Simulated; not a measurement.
**GaPNH (singlet): B2PLYP, RKS PBE0, RPA-PBE over vertical spin and charge gaps and displaced geometries, cc-pVDZ**

Aim: run GaPNH (singlet) with these functionals over vertical spin and charge gaps and displaced geometries, and hold them against the top wave-function level at the same points.

The runs use an electronic-structure code, Gaussian basis; cc-pVDZ, all electrons in the functionals, frozen cores in the correlation of double hybrids and RPA.

To be run: B2PLYP, RKS PBE0, RPA-PBE, at charge 0, singlet; charge 0, triplet; charge 1, doublet; displaced geometry v1; displaced geometry v2 (not every functional at every point).

18 further runs of the same task are left out: 2 for a known fault of the program, 7 that didn't finish, 9 set aside as unsound or not needed.

## (1) The system

The geometry is a PBE0/def2-TZVP stationary point (not a proven minimum). No spin-orbit coupling is included. The filled d shell of Ga may be among the frozen orbitals whatever the setting's name suggests; the logs give the count.

4 atoms, charge 0, spin multiplicity 1.

Atoms are counted from 1 here; the program's logs count them from 0.

Bond lengths: Ga1–H4 1.712 Å, P2–N3 1.484 Å.

No dispersion term is added.

The geometry shown and the zero of energy belong to the point charge 0, singlet. The yardstick, UCCSD(T), and other wave-function levels (R restricted, U unrestricted, valence and pair active spaces) come from earlier runs.

## (2) B2PLYP, charge 0, singlet

Input file in.yaml:

```yaml
crystal:
  periodic: [false, false, false]
  atoms:
    - {symbol: Ga, position_ang: [0.000013, -0.353433, 2.046784]}
    - {symbol: P, position_ang: [-0.000005, -0.514710, -0.817362]}
    - {symbol: N, position_ang: [0.000032, -0.153890, -2.256686]}
    - {symbol: H, position_ang: [-0.000039, 1.022032, 1.027264]}
basis:
  gaussian: {orbitals: cc-pVDZ}
magnetization: {spin_polarized: true, initial_magnetization: 0}
hamiltonian: {xc: {name: B2PLYP}}
correlation: {electrons: outside_noble_gas}
```

Started as:

```console
dft run in.yaml --threads 1 --pin off --events-out ev --progress --plain --max-ram 2393MiB
```

What it wrote:

```text
Functional definition: B2PLYP
  name "B2PLYP"
  cite "Grimme, J. Chem. Phys. 124, 034108 (2006) doi:10.1063/1.2148954"
  cite "Becke, Phys. Rev. A 38, 3098 (1988) doi:10.1103/PhysRevA.38.3098"
  cite "Lee, Yang & Parr, Phys. Rev. B 37, 785 (1988) doi:10.1103/PhysRevB.37.785"
  parameter a = 0.53
  parameter c = 0.27
  exchange = (1 - a)*b88_x + a*exact_x
  correlation = (1 - c)*lyp_c + c*(mp2_os + mp2_ss)
694 factors; integrals over basis functions are off by at most 1.0e-3 eV
mean field evaluation 1: about -63143.7290 eV, gradient 3.7e1 eV
mean field evaluation 2: about -63143.7766 eV, gradient 3.6e1 eV
mean field evaluation 4: about -63150.2591 eV, gradient 3.1e0 eV
mean field evaluation 8: about -63150.3887 eV, gradient 1.6e-1 eV
mean field evaluation 16: about -63150.3890 eV, gradient 9.3e-5 eV
mean field evaluation 32: about -63150.3821 eV, gradient 1.6e-1 eV
mean field -63150.38900954 eV, -2320.7339912296 hartree, gradient 2.9e-6 eV, S^2 0.000000; 4 other end points of the search recorded, 0 dependent functions left out
20 core orbitals not correlated: weight in the atoms' cores, before any rotation towards them, 0.999 or more for the frozen orbitals, at most 0.001 for the correlated occupied ones
reference -63150.38914182 eV, -2320.7339960908 hartree; 7, 7 occupied and 37, 37 virtual orbitals, 694 factors
second order -12.47813375 eV of doubles, -0.00000000 eV of singles
Total energy: -63153.75823793 eV, -2320.8578080893 hartree
```

Run time: 8.5 s. Hardware: 1 thread of Arm Neoverse V1, shared host.

From the report: ⟨S²⟩ of the determinant 0.000 (pure singlet: 0.00).

## (3) B2PLYP, charge 0, triplet

in.yaml: that of step 2 with these lines changed.

```diff
@@ -9,3 +9,3 @@
   gaussian: {orbitals: cc-pVDZ}
-magnetization: {spin_polarized: true, initial_magnetization: 0}
+magnetization: {spin_polarized: true, initial_magnetization: 2}
 hamiltonian: {xc: {name: B2PLYP}}
```

Launched as before.

What it wrote, shortened:

```text
Functional definition: B2PLYP
  name "B2PLYP"
  cite "Grimme, J. Chem. Phys. 124, 034108 (2006) doi:10.1063/1.2148954"
  cite "Becke, Phys. Rev. A 38, 3098 (1988) doi:10.1103/PhysRevA.38.3098"
  cite "Lee, Yang & Parr, Phys. Rev. B 37, 785 (1988) doi:10.1103/PhysRevB.37.785"
[...]
694 factors; integrals over basis functions are off by at most 1.0e-3 eV
[...]
mean field -63148.42414746 eV, -2320.6617838798 hartree, gradient 9.3e-6 eV, S^2 2.117396; 4 other end points of the search recorded, 0 dependent functions left out
20 core orbitals not correlated: weight in the atoms' cores, before any rotation towards them, 0.999 or more for the frozen orbitals, at most 0.001 for the correlated occupied ones
reference -63148.42427382 eV, -2320.6617885235 hartree; 8, 6 occupied and 36, 38 virtual orbitals, 694 factors
second order -11.63547392 eV of doubles, -0.00000000 eV of singles
Total energy: -63151.56585178 eV, -2320.7772393841 hartree
```

Wall time 8 s (1 thread of Arm Neoverse V1, shared host).

From the report: ⟨S²⟩ of the determinant 2.117 (pure triplet: 2.00).

From charge 0, singlet: +50.6 kcal/mol.

## (4) B2PLYP, charge 1, doublet

in.yaml: that of step 3 with these lines changed.

```diff
@@ -9,3 +9,4 @@
   gaussian: {orbitals: cc-pVDZ}
-magnetization: {spin_polarized: true, initial_magnetization: 2}
+total_charge: 1
+magnetization: {spin_polarized: true, initial_magnetization: 1}
 hamiltonian: {xc: {name: B2PLYP}}
```

The command is unchanged.

What it wrote, shortened:

```text
Functional definition: B2PLYP
  name "B2PLYP"
  cite "Grimme, J. Chem. Phys. 124, 034108 (2006) doi:10.1063/1.2148954"
  cite "Becke, Phys. Rev. A 38, 3098 (1988) doi:10.1103/PhysRevA.38.3098"
  cite "Lee, Yang & Parr, Phys. Rev. B 37, 785 (1988) doi:10.1103/PhysRevB.37.785"
[...]
694 factors; integrals over basis functions are off by at most 1.0e-3 eV
[...]
mean field -63141.96306593 eV, -2320.4243435133 hartree, gradient 5.3e-6 eV, S^2 0.928716; 4 other end points of the search recorded, 0 dependent functions left out
20 core orbitals not correlated: weight in the atoms' cores, before any rotation towards them, 0.998 or more for the frozen orbitals, at most 0.001 for the correlated occupied ones
reference -63141.96319738 eV, -2320.4243483438 hartree; 7, 6 occupied and 37, 38 virtual orbitals, 694 factors
second order -11.29104548 eV of doubles, -0.00000000 eV of singles
Total energy: -63145.01177966 eV, -2320.5363816762 hartree
```

Wall time 12 s (1 thread of Arm Neoverse V1, shared host).

From the report: ⟨S²⟩ of the determinant 0.929 (pure doublet: 0.75).

From charge 0, singlet: +201.7 kcal/mol.

## (5) B2PLYP, displaced geometry v1

Input file in.yaml:

```yaml
crystal:
  periodic: [false, false, false]
  atoms:
    - {symbol: Ga, position_ang: [-0.004994, 0.006302, 1.306190]}
    - {symbol: P, position_ang: [-0.005846, -0.171118, -1.569109]}
    - {symbol: N, position_ang: [0.042155, 0.249012, -3.051046]}
    - {symbol: H, position_ang: [-0.060692, 1.362120, 0.262706]}
basis:
  gaussian: {orbitals: cc-pVDZ}
magnetization: {spin_polarized: true, initial_magnetization: 0}
hamiltonian: {xc: {name: B2PLYP}}
correlation: {electrons: outside_noble_gas}
```

Same command.

What it wrote, shortened:

```text
Functional definition: B2PLYP
  name "B2PLYP"
  cite "Grimme, J. Chem. Phys. 124, 034108 (2006) doi:10.1063/1.2148954"
  cite "Becke, Phys. Rev. A 38, 3098 (1988) doi:10.1103/PhysRevA.38.3098"
  cite "Lee, Yang & Parr, Phys. Rev. B 37, 785 (1988) doi:10.1103/PhysRevB.37.785"
[...]
694 factors; integrals over basis functions are off by at most 1.0e-3 eV
[...]
mean field -63150.28379599 eV, -2320.7301247030 hartree, gradient 3.5e-6 eV, S^2 0.024726; 7 other end points of the search recorded, 0 dependent functions left out
20 core orbitals not correlated: weight in the atoms' cores, before any rotation towards them, 0.999 or more for the frozen orbitals, at most 0.000 for the correlated occupied ones
reference -63150.28392847 eV, -2320.7301295713 hartree; 7, 7 occupied and 37, 37 virtual orbitals, 694 factors
second order -12.89789993 eV of doubles, -0.00000000 eV of singles
Total energy: -63153.76636145 eV, -2320.8581066229 hartree
```

Run time: 17 s. Hardware: 1 thread of Arm Neoverse V1, shared host.

From the report: ⟨S²⟩ of the determinant 0.025 (pure singlet: 0.00).

From charge 0, singlet: -0.2 kcal/mol.

## (6) B2PLYP, displaced geometry v2

Input file in.yaml:

```yaml
crystal:
  periodic: [false, false, false]
  atoms:
    - {symbol: Ga, position_ang: [0.064581, -0.329684, 2.037625]}
    - {symbol: P, position_ang: [-0.100311, -0.482587, -0.814927]}
    - {symbol: N, position_ang: [-0.023654, -0.154191, -2.262431]}
    - {symbol: H, position_ang: [0.059384, 0.966462, 1.039733]}
basis:
  gaussian: {orbitals: cc-pVDZ}
magnetization: {spin_polarized: true, initial_magnetization: 0}
hamiltonian: {xc: {name: B2PLYP}}
correlation: {electrons: outside_noble_gas}
```

Launched as before.

What it wrote, shortened:

```text
Functional definition: B2PLYP
  name "B2PLYP"
  cite "Grimme, J. Chem. Phys. 124, 034108 (2006) doi:10.1063/1.2148954"
  cite "Becke, Phys. Rev. A 38, 3098 (1988) doi:10.1103/PhysRevA.38.3098"
  cite "Lee, Yang & Parr, Phys. Rev. B 37, 785 (1988) doi:10.1103/PhysRevB.37.785"
[...]
694 factors; integrals over basis functions are off by at most 1.0e-3 eV
[...]
mean field -63150.35517769 eV, -2320.7327479320 hartree, gradient 6.1e-6 eV, S^2 0.000000; 4 other end points of the search recorded, 0 dependent functions left out
20 core orbitals not correlated: weight in the atoms' cores, before any rotation towards them, 0.998 or more for the frozen orbitals, at most 0.001 for the correlated occupied ones
reference -63150.35531019 eV, -2320.7327528013 hartree; 7, 7 occupied and 37, 37 virtual orbitals, 694 factors
second order -12.49085428 eV of doubles, -0.00000000 eV of singles
Total energy: -63153.72784085 eV, -2320.8566910169 hartree
```

Run time: 6.5 s. Hardware: 1 thread of Arm Neoverse V1, shared host.

From the report: ⟨S²⟩ of the determinant 0.000 (pure singlet: 0.00).

From charge 0, singlet: +0.7 kcal/mol.

## (7) RKS PBE0, charge 0, singlet

Input file in.yaml:

```yaml
crystal:
  periodic: [false, false, false]
  atoms:
    - {symbol: Ga, position_ang: [0.000013, -0.353433, 2.046784]}
    - {symbol: P, position_ang: [-0.000005, -0.514710, -0.817362]}
    - {symbol: N, position_ang: [0.000032, -0.153890, -2.256686]}
    - {symbol: H, position_ang: [-0.000039, 1.022032, 1.027264]}
basis:
  gaussian: {orbitals: cc-pVDZ}
hamiltonian: {xc: {name: PBE0}}
```

Same command.

What it wrote:

```text
Functional definition: PBE0
  name "PBE0"
  cite "Adamo & Barone, J. Chem. Phys. 110, 6158 (1999) doi:10.1063/1.478522"
  cite "Perdew, Burke & Ernzerhof, Phys. Rev. Lett. 77, 3865 (1996) doi:10.1103/PhysRevLett.77.3865"
  parent pbe
  parameter a = 0.25
  parameter kappa = 0.804
  parameter beta = 0.06672455060314922
  exchange = (1 - a)*pbe_x(kappa = kappa, mu = beta*pi^2/3) + a*exact_x
  correlation = pbe_c(beta = beta)
694 factors; integrals over basis functions are off by at most 1.0e-3 eV
mean field evaluation 1: about -63148.4861 eV, gradient 6.1e1 eV
mean field evaluation 2: about -63025.5515 eV, gradient 1.5e2 eV
mean field evaluation 4: about -63156.6060 eV, gradient 1.6e1 eV
mean field evaluation 8: about -63157.5115 eV, gradient 7.8e-1 eV
mean field evaluation 16: about -63157.5141 eV, gradient 5.4e-4 eV
mean field -63157.51409221 eV, -2320.9958331882 hartree, gradient 3.9e-6 eV, S^2 0.000000; 0 other end points of the search recorded, 0 dependent functions left out
reference -63157.51411446 eV, -2320.9958340058 hartree; 27, 27 occupied and 37, 37 virtual orbitals, 694 factors
Total energy: -63157.51411446 eV, -2320.9958340058 hartree
```

It took 1.9 s on 1 thread of Arm Neoverse V1, shared host.

(Part 1 of 2 ends here.)
